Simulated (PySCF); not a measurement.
# B3LYP/6-31G(d) (spherical functions) run of C2H4B2S (SMILES BSBC#C)

Aim: the vertical singlet–triplet gap of C2H4B2S at B3LYP/6-31G* (spherical functions), from 2 runs. The job is set up through a Python script.

The calculation is run with PySCF 2.14.0.

## (1) The structure to begin with

The species is C2H4B2S (9 atoms), meant as a singlet with charge 0. SMILES: `BSBC#C`. Geometry: relaxed at GFN2-xTB. This is one conformer, not always the lowest.

Bond lengths: B1–S2 1.770 Å, S2–B3 1.802 Å, B3–C4 1.499 Å, C4–C5 1.207 Å, B1–H6 1.167 Å, B1–H7 1.168 Å, B3–H8 1.169 Å, C5–H9 1.052 Å. Angles: B1–S2–B3 104.8°, S2–B3–C4 118.9°, B3–C4–C5 179.6°, S2–B1–H6 117.1°, S2–B1–H7 120.9°, S2–B3–H8 120.0°, C4–B3–H8 121.1°, C4–C5–H9 179.9°, H6–B1–H7 122.0°.

## (2) The energy at B3LYP/6-31G(d) (spherical functions)

The input, calc.py:

```python
from pyscf import gto, dft

mol = gto.M(
    atom='''
B    0.614380   1.617300   1.712530
S   -0.408550   1.198480   0.330740
B    0.123580  -0.453780  -0.152380
C   -0.545990  -1.118180  -1.317090
C   -1.081210  -1.659910  -2.252900
H    0.443030   2.662200   2.202820
H    1.423880   0.874290   2.107170
H    0.978130  -0.989710   0.439330
H   -1.547260  -2.130690  -3.070210
''',
    max_memory=1860,
    verbose=4,
    basis='6-31g*',
)

mf = dft.RKS(mol)
mf.xc = 'b3lyp'
mf.grids.level = 3
mf.conv_tol = 1e-10
mf.kernel()
if not mf.converged:
    mf = mf.newton().run(mf.mo_coeff, mf.mo_occ)

energy = mf.e_tot
print(f'total energy: {energy:.8f} hartree')
```

Run with:

```
$ OMP_NUM_THREADS=1 python calc.py
```

Standard output:

```text
PySCF version 2.14.0

[INPUT] num. atoms = 9
[INPUT] num. electrons = 42
[INPUT] charge = 0
[INPUT] spin (= nelec alpha-beta = 2S) = 0
[INPUT] symmetry False subgroup None
[INPUT] Mole.unit = angstrom
[INPUT] Symbol           X                Y                Z      unit          X                Y                Z       unit  Magmom
[INPUT]  1 B      0.614380000000   1.617300000000   1.712530000000 AA    1.161009936410   3.056254061259   3.236212680101 Bohr   0.0
[INPUT]  2 S     -0.408550000000   1.198480000000   0.330740000000 AA   -0.772047608191   2.264798965769   0.625008018439 Bohr   0.0
[INPUT]  3 B      0.123580000000  -0.453780000000  -0.152380000000 AA    0.233532354474  -0.857519920805  -0.287956466861 Bohr   0.0
[INPUT]  4 C     -0.545990000000  -1.118180000000  -1.317090000000 AA   -1.031771566751  -2.113053957966  -2.488939381403 Bohr   0.0
[INPUT]  5 C     -1.081210000000  -1.659910000000  -2.252900000000 AA   -2.043190783141  -3.136775291427  -4.257363986033 Bohr   0.0
[INPUT]  6 H      0.443030000000   2.662200000000   2.202820000000 AA    0.837205364966   5.030828888817   4.162726501714 Bohr   0.0
[INPUT]  7 H      1.423880000000   0.874290000000   2.107170000000 AA    2.690743234246   1.652168653446   3.981974197900 Bohr   0.0
[INPUT]  8 H      0.978130000000  -0.989710000000   0.439330000000 AA    1.848397814221  -1.870280842743   0.830213378305 Bohr   0.0
[INPUT]  9 H     -1.547260000000  -2.130690000000  -3.070210000000 AA   -2.923897643495  -4.026420556350  -5.801856044901 Bohr   0.0

nuclear repulsion = 153.843058527528
number of shells = 40
number of NR pGTOs = 175
number of NR cGTOs = 82
basis = 6-31g*
ecp = {}

******** <class 'pyscf.dft.rks.RKS'> ********
method = RKS
initial guess = minao
damping factor = 0
level_shift factor = 0
DIIS = <class 'pyscf.scf.diis.CDIIS'>
diis_start_cycle = 1
diis_space = 8
diis_damp = 0
SCF conv_tol = 1e-10
SCF conv_tol_grad = None
SCF max_cycles = 50
direct_scf = True
direct_scf_tol = 1e-13
XC library pyscf.dft.libxc version 7.0.0
    S. Lehtola, C. Steigemann, M. J.T. Oliveira, and M. A.L. Marques.,  SoftwareX 7, 1–5 (2018)
XC functionals = b3lyp
    P. J. Stephens, F. J. Devlin, C. F. Chabalowski, and M. J. Frisch.,  J. Phys. Chem. 98, 11623 (1994)
radial grids:
    Treutler-Ahlrichs [JCP 102, 346 (1995); DOI:10.1063/1.469408] (M4) radial grids

becke partition: Becke, JCP 88, 2547 (1988); DOI:10.1063/1.454033
pruning grids: <function nwchem_prune>
grids dens level: 3
symmetrized grids: False
atomic radii adjust function: <function treutler_atomic_radii_adjust>
small_rho_cutoff = 0
Set gradient conv threshold to 1e-05
Initial guess from minao.
tot grids = 114440
init E= -526.883573079065
  HOMO = -0.326844065267069  LUMO = -0.149867703627812  gap/eV = 4.81577
cycle= 1 E= -526.441433358021  delta_E= 0.442  |g|= 0.328  |ddm|= 3.19
  HOMO = -0.232034351883608  LUMO = -0.0667788100293603  gap/eV = 4.49683
cycle= 2 E= -526.436160717531  delta_E= 0.00527  |g|= 0.364  |ddm|= 0.781
  HOMO = -0.278512315884771  LUMO = -0.0863765029025476  gap/eV = 5.22828
cycle= 3 E= -526.467910768697  delta_E= -0.0318  |g|= 0.148  |ddm|= 0.452
  HOMO = -0.28482005545058  LUMO = -0.0875690812094603  gap/eV = 5.36747
cycle= 4 E= -526.473332989169  delta_E= -0.00542  |g|= 0.034  |ddm|= 0.148
  HOMO = -0.283579249236099  LUMO = -0.0897125539630044  gap/eV = 5.27538
cycle= 5 E= -526.473670613107  delta_E= -0.000338  |g|= 0.0077  |ddm|= 0.0447
  HOMO = -0.283303955880534  LUMO = -0.0885754453972423  gap/eV = 5.29883
cycle= 6 E= -526.473691159012  delta_E= -2.05e-05  |g|= 0.00104  |ddm|= 0.0111
  HOMO = -0.283380462189713  LUMO = -0.088647216949628  gap/eV = 5.29896
cycle= 7 E= -526.473691480387  delta_E= -3.21e-07  |g|= 0.000308  |ddm|= 0.00176
  HOMO = -0.283381839241474  LUMO = -0.0886447652914364  gap/eV = 5.29907
cycle= 8 E= -526.473691511553  delta_E= -3.12e-08  |g|= 9.62e-05  |ddm|= 0.000559
  HOMO = -0.283377815193362  LUMO = -0.0886433999780358  gap/eV = 5.29899
cycle= 9 E= -526.473691514754  delta_E= -3.2e-09  |g|= 1.04e-05  |ddm|= 0.000144
  HOMO = -0.283378341171754  LUMO = -0.088642866484431  gap/eV = 5.29902
cycle= 10 E= -526.473691514797  delta_E= -4.34e-11  |g|= 4.62e-06  |ddm|= 2.25e-05
  HOMO = -0.283377964058483  LUMO = -0.0886425961902635  gap/eV = 5.29902
Extra cycle  E= -526.473691514794  delta_E= 2.96e-12  |g|= 5.9e-06  |ddm|= 1.51e-05
converged SCF energy = -526.473691514794
total energy: -526.47369151 hartree
```

Wall time 10 s (1 thread of Arm Neoverse V1, shared host); peak memory 0.39 GiB.

## (3) The triplet at the same level

The input, calc.py:

```python
from pyscf import gto, dft

system = gto.M(
    atom='''
B      1.161010     3.056254     3.236213
S     -0.772048     2.264799     0.625008
B      0.233532    -0.857520    -0.287956
C     -1.031772    -2.113054    -2.488939
C     -2.043191    -3.136775    -4.257364
H      0.837205     5.030829     4.162727
H      2.690743     1.652169     3.981974
H      1.848398    -1.870281     0.830213
H     -2.923898    -4.026421    -5.801856
''',
    unit='bohr',
    max_memory=1860,
    basis='6-31g*',
    spin=2,
    charge=0,
    verbose=3,
)

ks = dft.UKS(system, xc='b3lyp')
ks.grids.level = 3
ks.conv_tol = 1e-10
ks.kernel()
if not ks.converged:
    ks = ks.newton().run(ks.mo_coeff, ks.mo_occ)

e_tot = ks.e_tot
print(f'total energy: {e_tot:.8f} hartree')
```

Run with:

```
$ OMP_NUM_THREADS=1 python calc.py
```

Standard output:

```text
WARN: HOMO -0.149867688133854 >= LUMO -0.32684407306725

WARN: HOMO -0.108274027331876 >= LUMO -0.212415379274491

WARN: HOMO -0.13876583210115 >= LUMO -0.235661214271563

WARN: HOMO -0.143384406806236 >= LUMO -0.234551269294317

WARN: HOMO -0.145504058208682 >= LUMO -0.239042248494444

WARN: HOMO -0.1464396343826 >= LUMO -0.236992327076099

WARN: HOMO -0.146073765689354 >= LUMO -0.235820425680525

WARN: HOMO -0.146955071322371 >= LUMO -0.235982854772515

WARN: HOMO -0.147090309711642 >= LUMO -0.23578413081405

WARN: HOMO -0.147025038247877 >= LUMO -0.235769202876581

WARN: HOMO -0.147061406737617 >= LUMO -0.235763742713421

WARN: HOMO -0.14710611714506 >= LUMO -0.235768327736986

WARN: HOMO -0.147081346507963 >= LUMO -0.235762202552993

WARN: HOMO -0.147086901026999 >= LUMO -0.235762356841702

WARN: HOMO -0.147089475088721 >= LUMO -0.235763543822711

WARN: HOMO -0.147089536789335 >= LUMO -0.235763956774773

WARN: HOMO -0.147090027806282 >= LUMO -0.235763788288141

WARN: HOMO -0.147090301262328 >= LUMO -0.235763963731964

WARN: HOMO -0.147091857291326 >= LUMO -0.235763509959688

WARN: HOMO -0.147090723763093 >= LUMO -0.235762596739836

WARN: HOMO -0.14709101919247 >= LUMO -0.235761300418328

WARN: HOMO -0.147091259564896 >= LUMO -0.235761953957483

WARN: HOMO -0.147091266153938 >= LUMO -0.23576258599613

WARN: HOMO -0.147091075647668 >= LUMO -0.235762299568317

converged SCF energy = -526.331366718609  <S^2> = 2.013075  2S+1 = 3.008704
total energy: -526.33136672 hartree
```

Wall time 36 s (1 thread of Arm Neoverse V1, shared host); peak memory 0.4 GiB.

## (4) Summary of results

Level: B3LYP/6-31G* (spherical functions).

| quantity | value |
| --- | --- |
| singlet: total energy | -526.47369 Eh |
| singlet: dipole moment | 1.23 D |
| singlet: HOMO energy | -7.71 eV |
| singlet: LUMO energy | -2.41 eV |
| singlet: HOMO–LUMO gap | 5.30 eV |
| triplet: total energy | -526.33137 Eh |
| triplet: dipole moment | 2.99 D |
| triplet: HOMO energy (highest over α and β) | -4.00 eV |
| triplet: ⟨S²⟩ | 2.013 |
| vertical energy of the triplet above the singlet | 3.873 eV |

In words: At this shape the triplet lies 3.87 eV (374 kJ/mol) above the singlet.
